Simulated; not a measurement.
# CdTe: stress in a strained cell

CdTe is deformed so: equal xy, yz and zx engineering shear strains of +1 %. What stress and forces result, by LAPW, PAW and all-electron datasets made for the crystal?

Program: an electronic-structure code. Level of theory: DFT PBEsol, scalar-relativistic. These are calculated values, not measurements.

## (1) The structure to begin with

The structure is trigonal, space group P3_121 (No. 152). The conventional cell has a = 4.625 Å, b = 4.625 Å, c = 10.500 Å, α = 90.00°, β = 90.00°, γ = 120.00°. Cd (site symmetry 2) has 4 Te at 2.89 to 2.91 Å in its first shell of neighbours. Te (site symmetry 2) has 4 Cd at 2.89 to 2.91 Å in its first shell of neighbours.

Structure file:

```cif
data_structure
_symmetry_space_group_name_H-M 'P3_121'
_symmetry_Int_Tables_number 152
_cell_length_a 4.6247
_cell_length_b 4.6247
_cell_length_c 10.5000
_cell_angle_alpha 90.000
_cell_angle_beta 90.000
_cell_angle_gamma 120.000
_cell_volume 194.48
loop_
_atom_site_label
_atom_site_type_symbol
_atom_site_symmetry_multiplicity
_atom_site_Wyckoff_symbol
_atom_site_fract_x
_atom_site_fract_y
_atom_site_fract_z
_atom_site_occupancy
Cd1 Cd 3 a 0.00000 0.49363 0.66667 1
Te1 Te 3 b 0.00000 0.49712 0.16667 1
```

The file gives the conventional cell by its symmetry; the runs use the cell typed in the input.

Atoms are numbered in the order of the input: Cd1, Cd2, Cd3, Te4, Te5, Te6.

## (2) The deformed structure

Space group P3_121 before, P1 after.

## (3) LAPW, all electrons

input.yaml reads:

```yaml
crystal:
  lattice:
    - [4.6246684451, 0.0231233422, 0.0231233422]
    - [-2.2923088208, 3.9935186864, 0.0084637307]
    - [0.05249988, 0.05249988, 10.499976]
  atoms:
    - { symbol: Cd, position: [0.0, 0.493627, 0.6666666667] }
    - { symbol: Cd, position: [0.506373, 0.506373, 0.0] }
    - { symbol: Cd, position: [0.493627, 0.0, 0.3333333333] }
    - { symbol: Te, position: [0.0, 0.497123, 0.1666666667] }
    - { symbol: Te, position: [0.502877, 0.502877, 0.5] }
    - { symbol: Te, position: [0.497123, 0.0, 0.8333333333] }
kpoints:
  mp_grid: { grid: [9, 9, 4] }
  band_path:
    path:
      - [0.0, 0.0, 0.0]
      - [0.0, -0.5, 0.0]
      - [0.0, 0.0, 0.5]
      - [0.0, 0.0, 0.0]
      - [-0.5, 0.0, 0.0]
      - [-0.5, 0.5, -0.5]
      - [0.0, 0.0, 0.0]
      - [-0.5, 0.0, -0.5]
      - [-0.5, 0.5, 0.0]
    npoints: 5
scf:
  occupations: { method: fermi_dirac, width: 0.03 }
hamiltonian:
  xc: pbesol
  pseudopotentials: { kind: all_electron, lapw: { basis_error: 0.0005 } }
output:
  forces: true
  stress: true
  eigenvalues: true
```

Launch:

```console
dft run input.yaml --threads 2 --pin off --max-ram 8192MiB --backend cpu --events-out ev --progress --plain --runs-dir out
```

Log, cut to the lines that bear on the results:

```text
LAPW: plane waves up to 8.192 Å⁻¹, error target 5.0e-4 eV per atom; small_component_spin mean_spin; Cd in spheres of 1.452 Å, 20 of its electrons in bands, Dirac shells []; Te in spheres of 1.428 Å, 24 of its electrons in bands, Dirac shells []
[...]
Pseudopotentials: kind: all_electron
Pseudopotential: Cd, LAPW, valence charge 20, Koelling and Harmon's equation, gaussian nucleus
Pseudopotential: Te, LAPW, valence charge 24, Koelling and Harmon's equation, gaussian nucleus
Functional definition: PBEsol
[...]
Crystal: 6 atoms, lattice volume = 194.468 Å³
Basis set: ecut = 255.6934812666909 eV, 1763 PW (Γ), exchange–correlation at level 2
Bands: 80, of which v1, the nominal top of the filled ones, is band 66 counted from 1 (65 counted from 0)
Symmetry: 1 space group operations
Space group: P1 (ITA 1), of the structure as read, at distance tolerance 5.8e-5 Å
k-points: 163 of 324 (time reversal used)
[...]
SCF iter   1: F=—  HF=-1010915.527719 eV  |F-HF|=—  |Δ(HF+E_count)|=         —  Δρ=2.02e-2  dr2=1.84e0  ethr=1.39e-3  ⟨swp⟩=2.0  Hψ=82759  notcnv=0
[...]
the basis was enlarged: its passes take 382.4 KiB over the memory plan, 2 of 2 planned eigensolver slots
[...]
SCF iter  11: F=-1010914.740685 eV  HF=-1010914.740685 eV  |F-HF|=2.33e-10  |Δ(HF+E_count)|=   6.16e-8  Δρ=3.95e-6  dr2=8.14e-8  ethr=2.02e-10  ⟨swp⟩=2.5  Hψ=37767  notcnv=0
[...]
NSCF: frozen V_eff on 41 k-points
SCF converged after 11 iterations
Free energy (F): -1010914.740685 eV
[...]
E sigma→0 (E₀):  -1010914.740392 eV
Entropy (-TS):   -0.000585 eV (-0.097 meV/atom)
Fermi energy:    9.522956 eV
[...]
--- Forces (eV/Å), atoms counted from 1 ---
  atom   1  Cd     0.00452067     0.02019723     0.01978422
  atom   2  Cd     0.05496963    -0.03299102     0.02029162
  atom   3  Cd    -0.00539362    -0.04378986    -0.03994553
  atom   4  Te    -0.03225642     0.05710348     0.01855068
  atom   5  Te     0.00768962    -0.00030860     0.01455841
  atom   6  Te    -0.02953155    -0.00020971    -0.03323913
[...]
--- Stress (GPa, compression-positive) ---
       -2.546636      -0.200808      -0.239420
       -0.200808      -2.549433      -0.243456
       -0.239420      -0.243456      -2.872743
  P = ⅓ Tr σ = -2.6563 GPa (-26.563 kbar)
--- Band table (eV; the first three rows and the last of 163) ---
[...]
```

Wall time 15 min (2 threads of Arm Neoverse V1, shared host); peak memory 2.9 GiB.

In short: pressure -2.66 GPa; no gap; largest force 0.068 eV/Å.

## (4) Frozen-core PAW

input.yaml: that of step 3 with these lines changed.

```diff
@@ -14,14 +14,2 @@
   mp_grid: { grid: [9, 9, 4] }
-  band_path:
-    path:
-      - [0.0, 0.0, 0.0]
-      - [0.0, -0.5, 0.0]
-      - [0.0, 0.0, 0.5]
-      - [0.0, 0.0, 0.0]
-      - [-0.5, 0.0, 0.0]
-      - [-0.5, 0.5, -0.5]
-      - [0.0, 0.0, 0.0]
-      - [-0.5, 0.0, -0.5]
-      - [-0.5, 0.5, 0.0]
-    npoints: 5
 scf:
@@ -30,3 +18,3 @@
   xc: pbesol
-  pseudopotentials: { kind: all_electron, lapw: { basis_error: 0.0005 } }
+  pseudopotentials: { kind: paw }
 output:
@@ -35 +23,2 @@
   eigenvalues: true
+  efg: { contact_densities: true }
```

Launch:

```console
dft run input.yaml --threads 2 --pin off --max-ram 8192MiB --backend cpu --events-out ev --progress --plain --runs-dir out
```

Log:

```text
Cd, Te: output.efg is read without spin–orbit coupling, which moves field gradients at and beside such atoms by some per cent and up to a factor of two; PAW files take it under magnetization.noncollinear and magnetization.spin_orbit
Engine: dft
Pseudopotentials: kind: paw
Pseudopotential: Cd, paw, valence charge 20, recommended cutoff 420 eV (normal)
Pseudopotential: Te, paw, valence charge 16, recommended cutoff 420 eV (normal)
[... 1 set-up line as earlier in the session ...]
  exchange = pbesol_x
  correlation = pbesol_c
Crystal: 6 atoms, lattice volume = 194.468 Å³
Basis set: ecut = 420 eV, 3817 PW (Γ), exchange–correlation on 64×64×144 points (8 copies of the dense FFT grid, shifted against one another)
Bands: 65, of which v1, the nominal top of the filled ones, is band 54 counted from 1 (53 counted from 0)
[... 2 set-up lines as earlier in the session ...]
k-points: 163 of 324 (time reversal used)
Non-local potential: Cd, projectors of the file, l = 0: 3, l = 1: 2, l = 2: 2, l = 3: 1
Non-local potential: Te, projectors of the file, l = 0: 2, l = 1: 2, l = 2: 2, l = 3: 2
PAW form: soft (Blöchl's): semilocal exchange-correlation on the pseudo side does not see the compensation charge
PAW frozen core: Cd, regenerated for the run's functional, and the local potential with it (the file was generated under x = pbe(κ = 0.804, μ = 0.2195149727645171), c = pbe(β = 0.06672455060314922))
PAW frozen core: Te, regenerated for the run's functional, and the local potential with it (the file was generated under x = pbe(κ = 0.804, μ = 0.2195149727645171), c = pbe(β = 0.06672455060314922))
PAW one-centre angular grid: Cd, 590 points (default); XC on 64 Gauss nodes
PAW one-centre angular grid: Te, 590 points (default); XC on 64 Gauss nodes
Initial density: superposition of atomic densities (neutral atoms: chi_scale 0, normalization atom), corrected by the library's trained network
Initial wavefunctions: pseudopotential atomic-orbital guess
Functional: x = pbesol(κ = 0.804, μ = 0.12345679012345678), c = pbesol(β = 0.046)
SCF iter   1: F=—  HF=-45258.435078 eV  |F-HF|=—  |Δ(HF+E_count)|=         —  Δρ=3.76e-3  dr2=3.10e-2  ethr=1.77e-3  ⟨swp⟩=7.2  Hψ=40554  notcnv=0  defer=103
preconditioner: auto → Resta (q_TF=auto, 2.474 Å⁻¹)  ε∞=4.3  [insulator: Δε(μ)=0.844 eV  Ē_g=10.831 eV  σ=0.030 eV  W_gap=0.72  n_scr=50 (ndim 8)  ℏωp=19.6 eV  f_vac=0.061  D(μ)=0.18/eV (n_scr^D=0)  ε∞_Penn≈4.3]
SCF iter   2: F=—  HF=-45258.426178 eV  |F-HF|=—  |Δ(HF+E_count)|=   8.90e-3  Δρ=1.50e-3  dr2=6.69e-3  ethr=2.87e-5  ⟨swp⟩=2.0  Hψ=17743  notcnv=0  defer=678
SCF iter   3: F=—  HF=-45258.425000 eV  |F-HF|=—  |Δ(HF+E_count)|=   1.18e-3  Δρ=3.79e-4  dr2=3.52e-4  ethr=6.20e-6  ⟨swp⟩=2.0  Hψ=14281  notcnv=0  defer=352
automatic band count: iteration 3 solves 63 bands in place of 65: the levels show a gap, and the empty bands left out lie too high to hold charge; the band table lists the bands solved (type scf.n_extra_bands for more)
SCF iter   4: F=—  HF=-45258.425065 eV  |F-HF|=—  |Δ(HF+E_count)|=   6.50e-5  Δρ=1.47e-4  dr2=5.22e-5  ethr=3.26e-7  ⟨swp⟩=2.2  Hψ=16739  notcnv=0  defer=352
SCF iter   5: F=—  HF=-45258.425202 eV  |F-HF|=—  |Δ(HF+E_count)|=   1.37e-4  Δρ=4.56e-5  dr2=4.68e-6  ethr=4.83e-8  ⟨swp⟩=2.0  Hψ=14319  notcnv=0  defer=352
SCF iter   6: F=—  HF=-45258.425206 eV  |F-HF|=—  |Δ(HF+E_count)|=   4.19e-6  Δρ=1.34e-5  dr2=2.80e-7  ethr=4.33e-9  ⟨swp⟩=2.0  Hψ=14319  notcnv=0  defer=352
SCF iter   7: F=-45258.425206 eV  HF=-45258.425206 eV  |F-HF|=2.39e-9  |Δ(HF+E_count)|=   4.75e-8  Δρ=2.80e-6  dr2=1.38e-8  ethr=9.26e-11  ⟨swp⟩=10.1  Hψ=42614  notcnv=0
SCF 1 converged in 7 iterations: F = -45258.425206 eV  dr2 = 1.38e-8
SCF converged after 7 iterations
Free energy (F): -45258.425206 eV
Harris-Foulkes:  -45258.425206 eV  (|F-HF|=2.39e-9)
Internal energy: -45258.424621 eV  (E = F + TS)
E sigma→0 (E₀):  -45258.424913 eV
Entropy (-TS):   -0.000586 eV (-0.098 meV/atom)
Fermi energy:    8.089931 eV
--- Per-component energies (eV) ---
  E_band       = -2310.627191
  E_kinetic    = 2053.509881
  E_local      = -15253.200599  (includes V_loc(G=0)·N_el)
  E_nonlocal   = -813.459222
  E_hartree    = 7718.490380
  E_xc         = -893.455294
  E_vxc        = -971.642576  (∫ρ·V_xc dr)
  E_paw        = -25797.340684  (= ΣΔE_a)
  E_vpaw       = -2762.830766  (= ΣTr[D̂ρ^β])
  E_aug_tail   = -0.000483  (compensation charges beyond the density's cutoff)
  E_ewald      = -12275.118925
  E_core_change = 2.150325  (= ΣΔE_core)
  E_smearing   = -0.000586  (= −TS)
  E_closure    = 0.000000  (closes the sum)
  Σ components = -45258.425206   (vs F -45258.425206, Δ=0.00e0)
--- Forces (eV/Å), atoms counted from 1 ---
  atom   1  Cd     0.00452088     0.02018691     0.01975964
  atom   2  Cd     0.05492674    -0.03300399     0.02026894
  atom   3  Cd    -0.00534355    -0.04376965    -0.03989769
  atom   4  Te    -0.03227287     0.05712471     0.01855251
  atom   5  Te     0.00765072    -0.00033822     0.01456913
  atom   6  Te    -0.02948136    -0.00020070    -0.03325245
  max |Σ_I F_I| component: 9.38e-7 eV/Å
--- Stress (GPa, compression-positive) ---
       -2.555462      -0.200955      -0.239532
       -0.200955      -2.558222      -0.243561
       -0.239532      -0.243561      -2.883291
  P = ⅓ Tr σ = -2.6657 GPa (-26.657 kbar)
--- PAW observables at the nuclei: V_zz in 10²¹ V/m², potentials from the cell's mean, atoms counted from 1 ---
  atom   1  Cd V_zz =    +6.853875   η = 0.6297   by run symmetry: allowed
            electrostatic potential = -7704.767499 V   contact ρ = 1034393.752237 e/Å³
  atom   2  Cd V_zz =    +6.642664   η = 0.4920   by run symmetry: allowed
            electrostatic potential = -7704.787470 V   contact ρ = 1034393.824583 e/Å³
  atom   3  Cd V_zz =    +6.726108   η = 0.4876   by run symmetry: allowed
            electrostatic potential = -7704.777685 V   contact ρ = 1034393.701806 e/Å³
  atom   4  Te V_zz =   -14.128777   η = 0.6356   by run symmetry: allowed
            electrostatic potential = -8646.884687 V   contact ρ = 1466650.114319 e/Å³
  atom   5  Te V_zz =   -13.366420   η = 0.5986   by run symmetry: allowed
            electrostatic potential = -8646.865032 V   contact ρ = 1466649.961434 e/Å³
  atom   6  Te V_zz =   -13.724435   η = 0.6226   by run symmetry: allowed
            electrostatic potential = -8646.875246 V   contact ρ = 1466650.047921 e/Å³
--- Band table (eV; the first three rows and the last of 163) ---
  k-point 0: bands = ["-94.0726", "-94.0637", "-94.0555", "-55.1764", "-55.1668", "-55.1604", "-55.1587", "-55.1578", "-55.1522", "-55.1497", "-55.1441", "-55.1421", "-28.0698", "-28.0636", "-28.0587", "-28.0525", "-28.0479", "-28.0422", "-28.0319", "-28.0204", "-28.0138", "-28.0089", "-28.0059", "-28.0012", "-27.9936", "-27.9895", "-27.9817", "-3.2456", "-2.6604", "-2.6417", "-0.3191", "-0.3118", "-0.1757", "-0.1682", "-0.1587", "-0.1188", "-0.1073", "-0.0825", "-0.0755", "-0.0740", "-0.0631", "-0.0574", "-0.0118", "0.0794", "0.0815", "4.2049", "4.2299", "6.2645", "7.4910", "7.5161", "7.5190", "7.5529", "7.7055", "7.9796", "8.0198", "10.4148", "10.4675", "12.0308", "12.0449", "12.8221", "12.8651", "13.9631", "14.2116"]
  k-point 1: bands = ["-94.0726", "-94.0637", "-94.0555", "-55.1764", "-55.1668", "-55.1605", "-55.1587", "-55.1578", "-55.1522", "-55.1497", "-55.1441", "-55.1421", "-28.0698", "-28.0636", "-28.0586", "-28.0525", "-28.0479", "-28.0422", "-28.0319", "-28.0204", "-28.0138", "-28.0089", "-28.0059", "-28.0012", "-27.9936", "-27.9895", "-27.9817", "-3.1984", "-2.8665", "-2.4792", "-0.3590", "-0.2535", "-0.1830", "-0.1710", "-0.1545", "-0.1378", "-0.1047", "-0.0882", "-0.0843", "-0.0742", "-0.0709", "-0.0375", "-0.0064", "0.0374", "0.1376", "3.6397", "5.0357", "6.3614", "6.9976", "7.0497", "7.5011", "7.5755", "7.6849", "7.9044", "8.9205", "10.1869", "10.5463", "11.6327", "12.6290", "12.6772", "13.3865", "13.5162", "13.9411"]
  k-point 2: bands = ["-94.0726", "-94.0637", "-94.0555", "-55.1764", "-55.1668", "-55.1605", "-55.1587", "-55.1578", "-55.1523", "-55.1497", "-55.1441", "-55.1421", "-28.0699", "-28.0636", "-28.0587", "-28.0525", "-28.0479", "-28.0422", "-28.0319", "-28.0204", "-28.0138", "-28.0089", "-28.0059", "-28.0012", "-27.9936", "-27.9895", "-27.9817", "-3.0747", "-3.0528", "-2.4131", "-0.3745", "-0.1939", "-0.1868", "-0.1855", "-0.1664", "-0.1604", "-0.0999", "-0.0948", "-0.0857", "-0.0781", "-0.0691", "-0.0293", "0.0069", "0.0131", "0.1683", "3.4258", "5.9792", "5.9986", "6.6389", "6.6389", "7.5024", "7.6207", "7.6380", "8.0614", "9.6708", "9.6909", "10.5759", "11.4895", "12.8231", "12.9174", "13.4223", "13.4441", "14.0725"]
  k-point 162: bands = ["-94.0726", "-94.0637", "-94.0555", "-55.1764", "-55.1668", "-55.1604", "-55.1587", "-55.1578", "-55.1523", "-55.1497", "-55.1441", "-55.1422", "-28.0700", "-28.0633", "-28.0587", "-28.0523", "-28.0481", "-28.0418", "-28.0317", "-28.0203", "-28.0139", "-28.0085", "-28.0057", "-28.0013", "-27.9932", "-27.9896", "-27.9817", "-2.7368", "-2.6296", "-2.5125", "-0.2560", "-0.2205", "-0.1939", "-0.1404", "-0.1163", "-0.0975", "-0.0963", "-0.0766", "-0.0564", "-0.0444", "-0.0333", "-0.0137", "0.1174", "0.2378", "0.4132", "3.5716", "3.9401", "4.7096", "5.4253", "5.9678", "6.4093", "6.7560", "7.0472", "7.1994", "9.7972", "10.2200", "10.6809", "11.3903", "11.8574", "12.7268", "12.9131", "13.9468", "14.4171"]
```

Run time: 86 s. Hardware: 2 threads of Arm Neoverse V1, shared host; peak memory 1.4 GiB.

Result: pressure -2.67 GPa; no gap; largest force 0.068 eV/Å; Vzz Cd1 6.85 (η = 0.63), Cd2 6.64 (η = 0.49), Cd3 6.73 (η = 0.49), Te4 -14.13 (η = 0.64) (10²¹ V/m²).

[end of part 1 of 2]
